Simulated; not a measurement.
# LaSb: one candidate of a structure search

Where does this trial cell of LaSb go when cell and atoms are let free?

Computed with an electronic-structure code (DFT PBE, scalar-relativistic, plane waves, PAW, unless a step's input says otherwise).

## 1. The structure to begin with

Symmetry: P-3m1, No. 164, trigonal system. The conventional cell has a = 3.379 Å, b = 3.379 Å, c = 12.753 Å, α = 90.00°, β = 90.00°, γ = 120.00°. Around La (site symmetry 3m) lie 6 La at 3.38 Å and 3 Sb at 3.76 Å. Sb (site symmetry 3m) is surrounded by 9 Sb at 3.38 to 3.49 Å and 3 La at 3.76 Å.

Coordinates:

```cif
data_structure
_symmetry_space_group_name_H-M 'P 1'
_symmetry_Int_Tables_number 1
_cell_length_a 3.3786
_cell_length_b 3.3786
_cell_length_c 12.7528
_cell_angle_alpha 90.000
_cell_angle_beta 90.000
_cell_angle_gamma 120.000
_cell_volume 126.07
loop_
_atom_site_label
_atom_site_type_symbol
_atom_site_fract_x
_atom_site_fract_y
_atom_site_fract_z
_atom_site_occupancy
La1 La 0.33333 0.66667 0.13492 1
La2 La 0.66667 0.33333 0.86508 1
Sb1 Sb 0.66667 0.33333 0.38665 1
Sb2 Sb 0.33333 0.66667 0.61335 1
```

The cell is invented: species swapped into a database cell of CeMg (P-3m1, No. 164), with La on the Ce sites and Sb on the Mg sites. The dimensions are guesses.

## 2. Probe: one point on a coarse mesh

Input file input.yaml:

```yaml
crystal:
  lattice:
    - [3.37857896, 0.0, 0.0]
    - [-1.68928948, 2.92593521, 0.0]
    - [0.0, 0.0, 12.75283339]
  atoms:
    - { symbol: La, position: [0.33333333, 0.66666667, 0.13491979] }
    - { symbol: La, position: [0.66666667, 0.33333333, 0.86508021] }
    - { symbol: Sb, position: [0.66666667, 0.33333333, 0.38665187] }
    - { symbol: Sb, position: [0.33333333, 0.66666667, 0.61334813] }
basis:
  ecutwfc: 420
kpoints:
  mp_grid: { grid: [6, 6, 2] }
hamiltonian:
  xc: pbe
scf:
  occupations: { method: gaussian, width: 0.1 }
  lower_state_search: "off"
output:
  forces: true
  stress: true
  eigenvalues: true
```

The run is started by

```console
> dft run input.yaml --threads 1 --pin off --max-ram 2560MiB --backend cpu --events-out ev --progress --plain --runs-dir out
```

Standard output, cut to the lines that bear on the results:

```text
[...]
SCF converged after 8 iterations
Free energy (F): -25468.912012 eV
[...]
E sigma→0 (E₀):  -25468.898126 eV
Entropy (-TS):   -0.027771 eV (-6.943 meV/atom)
Fermi energy:    11.224748 eV
[...]
--- Forces (eV/Å), atoms counted from 1 ---
  atom   1  La    -0.00000000     0.00000000     0.47264449
  atom   2  La     0.00000000     0.00000000    -0.47264449
  atom   3  Sb     0.00000000     0.00000000    -0.71867578
  atom   4  Sb     0.00000000    -0.00000000     0.71867578
[...]
--- Stress (GPa, compression-positive) ---
        3.195280      -0.000000       0.000000
        0.000000       3.195280       0.000000
        0.000000       0.000000      -5.298558
  P = ⅓ Tr σ = 0.3640 GPa (3.640 kbar)
--- Band table (eV; the first three rows and the last of 14) ---
[...]
```

Run time: 4.2 s. Hardware: 1 thread of Arm Neoverse V2, shared host; peak memory 0.39 GiB.

From the probe: pressure 0.4 GPa, largest force 0.72 eV/Å, gap on this mesh none (metal). A cheap, loose relaxation comes first.

## 3. Coarse relaxation

input.yaml: that of step 2 with these lines changed.

```diff
@@ -23 +23,6 @@
   eigenvalues: true
+relax:
+  adjacent_minimum: "off"
+  f_tol: 0.04
+  max_steps: 70
+  cell: { stress_tol: 0.4 }
```

The run is started by

```console
> dft run input.yaml --threads 1 --pin off --max-ram 2560MiB --backend cpu --events-out ev --progress --plain --runs-dir out
```

Standard output:

```text
Warning: RAYON_NUM_THREADS=1 ignored (pool sized by the plan → 1); use --threads N
Engine: dft, aarch64-unknown-linux-gnu
Pseudopotentials: kind: paw
Pseudopotential: La, paw, valence charge 11, recommended cutoff 420 eV (normal), La.paw
Pseudopotential: Sb, paw, valence charge 15, recommended cutoff 420 eV (normal), Sb.paw
Functional definition: PBE
  parameter kappa = 0.804
  parameter beta = 0.06672455060314922
  exchange = pbe_x(kappa = kappa, mu = beta*pi^2/3)
  correlation = pbe_c(beta = beta)
Crystal: 4 atoms, lattice volume = 126.068 Å³
Basis set: ecut = 420 eV, 2467 PW (Γ), exchange–correlation on 48×48×180 points (8 copies of the dense FFT grid, shifted against one another)
Bands: 32, of which v1, the nominal top of the filled ones, is band 26 counted from 1 (25 counted from 0)
Symmetry: 12 space group operations
Space group: P-3m1 (ITA 164), of the structure as read, at distance tolerance 5.0e-5 Å
k-points: 14 of 72
Non-local potential: La, projectors of the file, l = 0: 3, l = 1: 2, l = 2: 2, l = 3: 3
Non-local potential: Sb, projectors of the file, l = 0: 2, l = 1: 2, l = 2: 2, l = 3: 2
PAW form: soft (Blöchl's): semilocal exchange-correlation on the pseudo side does not see the compensation charge
PAW one-centre angular grid: La, 590 points (default); XC on 64 Gauss nodes
PAW one-centre angular grid: Sb, 590 points (default); XC on 64 Gauss nodes
Initial density: superposition of atomic densities (neutral atoms: chi_scale 0, normalization atom), corrected by the library's trained network
Initial wavefunctions: pseudopotential atomic-orbital guess
Functional: x = pbe(κ = 0.804, μ = 0.2195149727645171), c = pbe(β = 0.06672455060314922)
SCF iter   1: F=—  HF=-25468.922165 eV  |F-HF|=—  |Δ(HF+E_count)|=         —  Δρ=4.20e-3  dr2=5.96e-2  ethr=1.77e-3  ⟨swp⟩=6.7  Hψ=1909  notcnv=0
preconditioner: auto → Kerker (q_TF=auto, 2.354 Å⁻¹)  [metal: Δε(μ)=0.034 eV  Ē_g=10.042 eV  σ=0.100 eV  W_gap=0.19  n_scr=26 (ndim 8)  ℏωp=17.4 eV  f_vac=0.000  D(μ)=5.12/eV (n_scr^D=52)]
SCF iter   2: F=—  HF=-25468.913625 eV  |F-HF|=—  |Δ(HF+E_count)|=   8.54e-3  Δρ=2.36e-3  dr2=1.56e-2  ethr=1.15e-4  ⟨swp⟩=2.3  Hψ=811  notcnv=0  defer=3
SCF iter   3: F=—  HF=-25468.912031 eV  |F-HF|=—  |Δ(HF+E_count)|=   1.59e-3  Δρ=6.07e-4  dr2=3.97e-4  ethr=3.00e-5  ⟨swp⟩=2.0  Hψ=633  notcnv=0  defer=3
SCF iter   4: F=—  HF=-25468.911972 eV  |F-HF|=—  |Δ(HF+E_count)|=   5.89e-5  Δρ=2.50e-4  dr2=9.97e-5  ethr=7.63e-7  ⟨swp⟩=2.1  Hψ=775  notcnv=0  defer=3
SCF iter   5: F=—  HF=-25468.912012 eV  |F-HF|=—  |Δ(HF+E_count)|=   4.02e-5  Δρ=7.29e-5  dr2=1.89e-5  ethr=1.92e-7  ⟨swp⟩=2.1  Hψ=694  notcnv=0  defer=5
SCF iter   6: F=—  HF=-25468.912012 eV  |F-HF|=—  |Δ(HF+E_count)|=   2.54e-7  Δρ=3.45e-5  dr2=1.88e-6  ethr=3.63e-8  ⟨swp⟩=1.5  Hψ=459  notcnv=0  defer=5
SCF iter   7: F=—  HF=-25468.912012 eV  |F-HF|=—  |Δ(HF+E_count)|=   2.48e-7  Δρ=7.68e-6  dr2=3.87e-7  ethr=3.62e-9  ⟨swp⟩=2.1  Hψ=755  notcnv=0  defer=5
SCF iter   8: F=-25468.912012 eV  HF=-25468.912012 eV  |F-HF|=1.52e-8  |Δ(HF+E_count)|=   7.49e-9  Δρ=2.24e-6  dr2=2.14e-8  ethr=1.92e-10  ⟨swp⟩=12.6  Hψ=2211  notcnv=0
SCF 1 converged in 8 iterations: F = -25468.912012 eV  dr2 = 2.14e-8
relax step   1: F+E_penalty+E_count = -25468.91201181 eV  Δ(F+E_penalty+E_count) = +0.000e0 eV  max|allowed force component| = 7.187e-1 eV/Å  Δτ_max = 0.0000 Å  P = +0.364 GPa  Ω = 126.068 Å³  (8 SCF iters, dr2 threshold 1.00e-7 eV, accepted)
Crystal: 4 atoms, lattice volume = 126.628 Å³
Basis set: ecut = 420 eV, 2495 PW (Γ), exchange–correlation on 48×48×180 points (8 copies of the dense FFT grid, shifted against one another)
Initial density: handed on by an earlier stage of this run
Initial wavefunctions: those handed on with the density
SCF iter   1: F=—  HF=-25469.862948 eV  |F-HF|=—  |Δ(HF+E_count)|=         —  Δρ=1.64e-2  dr2=7.57e0  ethr=3.10e-3  ⟨swp⟩=12.8  Hψ=2938  notcnv=0
preconditioner: auto → Kerker (q_TF=auto, 2.352 Å⁻¹)  [metal: Δε(μ)=0.066 eV  Ē_g=10.233 eV  σ=0.100 eV  W_gap=0.34  n_scr=38 (ndim 8)  ℏωp=17.5 eV  f_vac=0.000  D(μ)=5.71/eV (n_scr^D=52)]
SCF iter   2: F=—  HF=-25469.552501 eV  |F-HF|=—  |Δ(HF+E_count)|=   3.10e-1  Δρ=9.25e-3  dr2=2.50e0  ethr=3.10e-3  ⟨swp⟩=3.3  Hψ=665  notcnv=0  defer=19
SCF iter   3: F=—  HF=-25469.403606 eV  |F-HF|=—  |Δ(HF+E_count)|=   1.49e-1  Δρ=2.19e-3  dr2=7.06e-3  ethr=3.10e-3  ⟨swp⟩=3.5  Hψ=701  notcnv=0  defer=19
SCF iter   4: F=—  HF=-25469.405116 eV  |F-HF|=—  |Δ(HF+E_count)|=   1.51e-3  Δρ=7.84e-4  dr2=3.33e-3  ethr=1.36e-5  ⟨swp⟩=2.9  Hψ=904  notcnv=0  defer=17
SCF iter   5: F=—  HF=-25469.404846 eV  |F-HF|=—  |Δ(HF+E_count)|=   2.71e-4  Δρ=2.22e-4  dr2=7.45e-5  ethr=6.41e-6  ⟨swp⟩=2.4  Hψ=764  notcnv=0  defer=17
SCF iter   6: F=—  HF=-25469.404840 eV  |F-HF|=—  |Δ(HF+E_count)|=   5.15e-6  Δρ=7.47e-5  dr2=1.23e-5  ethr=1.43e-7  ⟨swp⟩=2.0  Hψ=781  notcnv=0  defer=17
SCF iter   7: F=—  HF=-25469.404841 eV  |F-HF|=—  |Δ(HF+E_count)|=   7.45e-7  Δρ=2.56e-5  dr2=8.44e-6  ethr=2.36e-8  ⟨swp⟩=2.1  Hψ=755  notcnv=0  defer=17
SCF iter   8: F=—  HF=-25469.404841 eV  |F-HF|=—  |Δ(HF+E_count)|=   2.71e-7  Δρ=1.05e-5  dr2=5.97e-7  ethr=1.62e-8  ⟨swp⟩=1.6  Hψ=460  notcnv=0  defer=17
SCF iter   9: F=-25469.404841 eV  HF=-25469.404841 eV  |F-HF|=1.43e-8  |Δ(HF+E_count)|=   2.29e-8  Δρ=3.86e-6  dr2=3.53e-8  ethr=7.69e-10  ⟨swp⟩=14.4  Hψ=2729  notcnv=0
SCF 2 converged in 9 iterations: F = -25469.404841 eV  dr2 = 3.53e-8
relax step   2: F+E_penalty+E_count = -25469.40484088 eV  Δ(F+E_penalty+E_count) = -4.928e-1 eV  max|allowed force component| = 5.105e-1 eV/Å  Δτ_max = 0.1306 Å  P = -0.063 GPa  Ω = 126.628 Å³  energy of the carried Pulay correction = -6.214e-5 eV  (9 SCF iters, dr2 threshold 4.00e-7 eV, accepted)
Crystal: 4 atoms, lattice volume = 123.849 Å³
Basis set: ecut = 420 eV, 2385 PW (Γ), exchange–correlation on 48×48×180 points (8 copies of the dense FFT grid, shifted against one another)
SCF iter   1: F=—  HF=-25469.756643 eV  |F-HF|=—  |Δ(HF+E_count)|=         —  Δρ=1.75e-2  dr2=6.52e0  ethr=3.10e-3  ⟨swp⟩=13.8  Hψ=3063  notcnv=0
preconditioner: auto → Kerker (q_TF=auto, 2.361 Å⁻¹)  [metal: Δε(μ)=0.057 eV  Ē_g=10.200 eV  σ=0.100 eV  W_gap=0.31  n_scr=38 (ndim 8)  ℏωp=17.7 eV  f_vac=0.000  D(μ)=4.88/eV (n_scr^D=50)]
SCF iter   2: F=—  HF=-25469.462669 eV  |F-HF|=—  |Δ(HF+E_count)|=   2.94e-1  Δρ=8.82e-3  dr2=1.46e0  ethr=3.10e-3  ⟨swp⟩=3.3  Hψ=681  notcnv=0  defer=7
SCF iter   3: F=—  HF=-25469.361056 eV  |F-HF|=—  |Δ(HF+E_count)|=   1.02e-1  Δρ=2.09e-3  dr2=4.81e-2  ethr=2.80e-3  ⟨swp⟩=3.4  Hψ=550  notcnv=0  defer=9
SCF iter   4: F=—  HF=-25469.359876 eV  |F-HF|=—  |Δ(HF+E_count)|=   1.18e-3  Δρ=7.65e-4  dr2=1.26e-3  ethr=9.26e-5  ⟨swp⟩=2.2  Hψ=621  notcnv=0  defer=10
SCF iter   5: F=—  HF=-25469.359657 eV  |F-HF|=—  |Δ(HF+E_count)|=   2.19e-4  Δρ=1.79e-4  dr2=1.24e-4  ethr=2.43e-6  ⟨swp⟩=2.1  Hψ=787  notcnv=0  defer=10
SCF iter   6: F=—  HF=-25469.359653 eV  |F-HF|=—  |Δ(HF+E_count)|=   3.36e-6  Δρ=6.83e-5  dr2=5.31e-5  ethr=2.38e-7  ⟨swp⟩=2.4  Hψ=747  notcnv=0  defer=10
SCF iter   7: F=—  HF=-25469.359652 eV  |F-HF|=—  |Δ(HF+E_count)|=   1.95e-6  Δρ=2.85e-5  dr2=5.99e-6  ethr=1.02e-7  ⟨swp⟩=1.7  Hψ=471  notcnv=0  defer=10
SCF iter   8: F=—  HF=-25469.359651 eV  |F-HF|=—  |Δ(HF+E_count)|=   2.62e-7  Δρ=8.53e-6  dr2=4.41e-7  ethr=1.15e-8  ⟨swp⟩=2.4  Hψ=677  notcnv=0  defer=10
SCF iter   9: F=-25469.359651 eV  HF=-25469.359651 eV  |F-HF|=1.48e-9  |Δ(HF+E_count)|=   2.06e-9  Δρ=2.39e-6  dr2=1.18e-8  ethr=7.69e-10  ⟨swp⟩=13.1  Hψ=2888  notcnv=0
SCF 3 converged in 9 iterations: F = -25469.359651 eV  dr2 = 1.18e-8
relax step   3: F+E_penalty+E_count = -25469.35965126 eV  Δ(F+E_penalty+E_count) = +4.519e-2 eV  max|allowed force component| = 9.222e-1 eV/Å  Δτ_max = 0.1848 Å  P = +3.651 GPa  Ω = 123.849 Å³  energy of the carried Pulay correction = +2.494e-4 eV  (9 SCF iters, dr2 threshold 4.00e-7 eV, rejected (line search))
[... 17 lines left out ...]
relax step   4: F+E_penalty+E_count = -25469.53567407 eV  Δ(F+E_penalty+E_count) = -1.308e-1 eV  max|allowed force component| = 1.825e-1 eV/Å  Δτ_max = 0.0947 Å  P = -0.282 GPa  Ω = 129.377 Å³  energy of the carried Pulay correction = -3.637e-4 eV  (11 SCF iters, accepted)
[... 12 lines left out ...]
relax step   5: F+E_penalty+E_count = -25469.54382012 eV  Δ(F+E_penalty+E_count) = -8.146e-3 eV  max|allowed force component| = 5.555e-2 eV/Å  Δτ_max = 0.0455 Å  P = +0.115 GPa  Ω = 129.498 Å³  energy of the carried Pulay correction = -3.768e-4 eV  (7 SCF iters, dr2 threshold 4.00e-7 eV, accepted)
[... 12 lines left out ...]
relax step   6: F+E_penalty+E_count = -25469.54512714 eV  Δ(F+E_penalty+E_count) = -1.307e-3 eV  max|allowed force component| = 1.770e-2 eV/Å  Δτ_max = 0.0227 Å  P = +0.159 GPa  Ω = 129.433 Å³  energy of the carried Pulay correction = -3.697e-4 eV  (7 SCF iters, dr2 threshold 1.93e-7 eV, accepted)
Basis set: ecut = 420 eV, 2493 PW (Γ), exchange–correlation on 48×48×160 points (8 copies of the dense FFT grid, shifted against one another)
Initial wavefunctions: pseudopotential atomic-orbital guess (no wavefunctions were taken with the density)
iter 1 solved again at ethr=2.81e-7 eV; its pass at ethr=3.10e-3 eV (dr2=1.46e-4 eV) is discarded
SCF iter   1: F=—  HF=-25469.545594 eV  |F-HF|=—  |Δ(HF+E_count)|=         —  Δρ=6.26e-5  dr2=6.55e-7  ethr=2.81e-7  ⟨swp⟩=3.9  Hψ=3243  notcnv=0
preconditioner: auto → Kerker (q_TF=auto, 2.344 Å⁻¹)  [metal: Δε(μ)=0.098 eV  Ē_g=10.073 eV  σ=0.100 eV  W_gap=0.46  n_scr=38 (ndim 8)  ℏωp=17.3 eV  f_vac=0.000  D(μ)=5.33/eV (n_scr^D=52)]
SCF iter   2: F=—  HF=-25469.545569 eV  |F-HF|=—  |Δ(HF+E_count)|=   2.45e-5  Δρ=3.34e-5  dr2=1.93e-7  ethr=1.26e-9  ⟨swp⟩=2.4  Hψ=797  notcnv=0
SCF iter   3: F=—  HF=-25469.545570 eV  |F-HF|=—  |Δ(HF+E_count)|=   9.84e-7  Δρ=3.02e-6  dr2=1.10e-8  ethr=3.71e-10  ⟨swp⟩=2.1  Hψ=746  notcnv=0
SCF iter   4: F=—  HF=-25469.545570 eV  |F-HF|=—  |Δ(HF+E_count)|=   7.10e-9  Δρ=1.13e-6  dr2=4.74e-9  ethr=4.92e-12  ⟨swp⟩=8.5  Hψ=2168  notcnv=0
SCF iter   5: F=-25469.545570 eV  HF=-25469.545570 eV  |F-HF|=1.86e-10  |Δ(HF+E_count)|=   1.59e-9  Δρ=3.79e-7  dr2=6.75e-10  ethr=4.92e-12  ⟨swp⟩=4.7  Hψ=1359  notcnv=0
SCF 7 converged in 5 iterations: F = -25469.545570 eV  dr2 = 6.75e-10
relax step   7: F+E_penalty+E_count = -25469.54557013 eV  Δ(F+E_penalty+E_count) = -4.430e-4 eV  max|allowed force component| = 1.774e-2 eV/Å  Δτ_max = 0.0000 Å  P = +0.162 GPa  Ω = 129.433 Å³  stress off target by 2.73e-1 GPa  SCF on the basis re-selected at this cell (its energy is not comparable with the rows above)  (5 SCF iters)
basis re-selected at this cell: Δ(F+E_penalty+E_count) = -4.430e-4 eV, ΔP = +0.003 GPa vs the last step (what re-selecting the basis moved, of the pressure what is left beyond the Pulay correction that the steps carried, after the strain that the cell walked since its last selection, with what the two solves' SCF thresholds leave and, on support functions, any second-order correction that the steps lacked; it is no measure of the basis error at this ecutwfc). The dense FFT grid was sized anew with the basis: this SCF ran on 24×24×80 points, the steps before it on 24×24×90, so part of this shift can come from that change (see relax.cell in the input reference). This SCF's stress stands 2.73e-1 GPa from its target on what of the cell is left free (relax.cell.stress_tol is 4.00e-1 GPa) and its largest allowed force component is 1.77e-2 eV/Å (relax.f_tol is 4.00e-2 eV/Å): within both
SCF converged after 5 iterations
Free energy (F): -25469.545570 eV
Harris-Foulkes:  -25469.545570 eV  (|F-HF|=1.86e-10)
Internal energy: -25469.518907 eV  (E = F + TS)
E sigma→0 (E₀):  -25469.532239 eV
Entropy (-TS):   -0.026663 eV (-6.666 meV/atom)
Fermi energy:    10.802194 eV
--- Per-component energies (eV) ---
  E_band       = -392.495231
  E_kinetic    = 800.435125
  E_local      = -4160.533199  (includes V_loc(G=0)·N_el)
  E_nonlocal   = 913.180587
  E_hartree    = 1827.753840
  E_xc         = -555.875410
  E_vxc        = -488.098183  (∫ρ·V_xc dr)
  E_paw        = -19981.769022  (= ΣΔE_a)
  E_vpaw       = -1112.987332  (= ΣTr[D̂ρ^β])
  E_aug_tail   = -0.000003  (compensation charges beyond the density's cutoff)
  E_ewald      = -4312.710824
  E_smearing   = -0.026663  (= −TS)
  E_closure    = 0.000000  (closes the sum)
  Σ components = -25469.545570   (vs F -25469.545570, Δ=0.00e0)
--- Forces (eV/Å), atoms counted from 1 ---
  atom   1  La     0.00000000     0.00000000    -0.01773809
  atom   2  La    -0.00000000    -0.00000000     0.01773809
  atom   3  Sb     0.00000000    -0.00000000     0.01551360
  atom   4  Sb     0.00000000     0.00000000    -0.01551360
  max |Σ_I F_I| component: 3.47e-18 eV/Å
--- Stress (GPa, compression-positive) ---
        0.106202      -0.000000      -0.000000
       -0.000000       0.106202      -0.000000
       -0.000000      -0.000000       0.273374
  P = ⅓ Tr σ = 0.1619 GPa (1.619 kbar)
--- Band table (eV; the first three rows and the last of 14) ---
  k-point 0: bands = ["-21.8951", "-21.8320", "-18.0184", "-18.0184", "-18.0178", "-18.0178", "-17.9212", "-17.9212", "-17.9159", "-17.9159", "-17.9083", "-17.9047", "-6.0131", "-5.4703", "-4.7687", "-4.7687", "-4.7224", "-4.7224", "0.2585", "1.1102", "6.9692", "8.8536", "9.5863", "10.9034", "11.2811", "12.2080", "12.2403", "12.3664", "12.3664", "12.4561", "12.4561", "12.6822"]
  k-point 1: bands = ["-21.8951", "-21.8320", "-18.0184", "-18.0184", "-18.0178", "-18.0178", "-17.9212", "-17.9212", "-17.9159", "-17.9159", "-17.9083", "-17.9047", "-6.0117", "-5.4724", "-4.7687", "-4.7687", "-4.7225", "-4.7225", "0.3036", "1.0467", "7.3395", "8.2175", "9.6032", "11.1526", "11.3754", "12.2392", "12.2685", "12.3473", "12.3473", "12.4791", "12.4791", "12.5635"]
  k-point 2: bands = ["-21.8341", "-21.7779", "-18.0191", "-18.0183", "-18.0087", "-18.0082", "-17.9251", "-17.9226", "-17.9204", "-17.9165", "-17.9024", "-17.8994", "-5.9002", "-5.4510", "-5.1965", "-5.1680", "-4.8757", "-4.8138", "0.6416", "1.4450", "7.4949", "9.4893", "9.8257", "10.8145", "10.9592", "11.1501", "11.3972", "11.7488", "12.3194", "12.4597", "12.5001", "12.7566"]
  k-point 13: bands = ["-21.5962", "-21.5962", "-17.9977", "-17.9977", "-17.9976", "-17.9965", "-17.9348", "-17.9298", "-17.9298", "-17.9253", "-17.8826", "-17.8826", "-5.9774", "-5.9669", "-5.9669", "-5.8463", "-5.3020", "-5.3020", "3.1144", "3.1144", "7.8389", "8.1993", "8.1993", "8.2891", "9.8265", "9.8265", "10.6944", "11.5447", "11.5447", "12.2615", "12.2669", "12.5488"]
--- Relaxed structure (6 steps of the walk, 5 accepted, 1 SCFs on fresh bases) ---
  F+E_penalty+E_count = -25469.54557013 eV   max|allowed force component| = 1.774e-2 eV/Å   (the final SCF, on the basis selected at the relaxed cell)
  cell:  # Å, volume = 129.4325 Å³
    - [3.556378692196721, 0.0, -3.4605208465980154e-34]
    - [-1.7781893460983604, 3.079914292920039, 5.4763841276484e-34]
    - [-1.3062132425223115e-33, 1.6327665531528893e-33, 11.816717006601086]
  atoms:
    - { symbol: La, position: [0.33333333333333326, 0.6666666666666665, 0.14004191775841884] }
    - { symbol: La, position: [0.6666666666666666, 0.33333333333333326, 0.859958082241581] }
    - { symbol: Sb, position: [0.6666666666666666, 0.33333333333333326, 0.3638351014615203] }
    - { symbol: Sb, position: [0.33333333333333326, 0.6666666666666665, 0.6361648985384797] }
```

It took 36 s on 1 thread of Arm Neoverse V2, shared host; peak memory 0.41 GiB.

Relaxation path:

```
step  energy from step 1 (eV/cell)  largest force component (eV/Å)  pressure (GPa)  volume (Å³)
   1                        0.0000                          0.7187            0.36       126.07
   2                       -0.4928                          0.5105           -0.06       126.63
   3                       -0.4476                          0.9222            3.65       123.85
   4                       -0.6237                          0.1825           -0.28       129.38
   5                       -0.6318                          0.0555            0.12       129.50
   6                       -0.6331                          0.0177            0.16       129.43
   7                       -0.6336                          0.0177            0.16       129.43
```

Step 1 is the start. Step 7 repeats the geometry before it on a plane-wave basis chosen anew for that cell, so its energy need not be comparable with the rows above. Step 3 was tried and not accepted.

|  | before | after | change |
| --- | --- | --- | --- |
| a (Å) | 3.379 | 3.556 | +5.3 % |
| b (Å) | 3.379 | 3.556 | +5.3 % |
| c (Å) | 12.753 | 11.817 | -7.3 % |
| volume (Å³/atom) | 31.52 | 32.36 | +2.7 % |
| shortest distance (Å) | 3.379 | 3.348 | -0.9 % |
| space group (0.01 Å) | P-3m1 | P-3m1 | same |

Forces and stress were held to the start's 12 operations: a distortion of lower symmetry was not tested.

(Continued in part 2 of 2.)
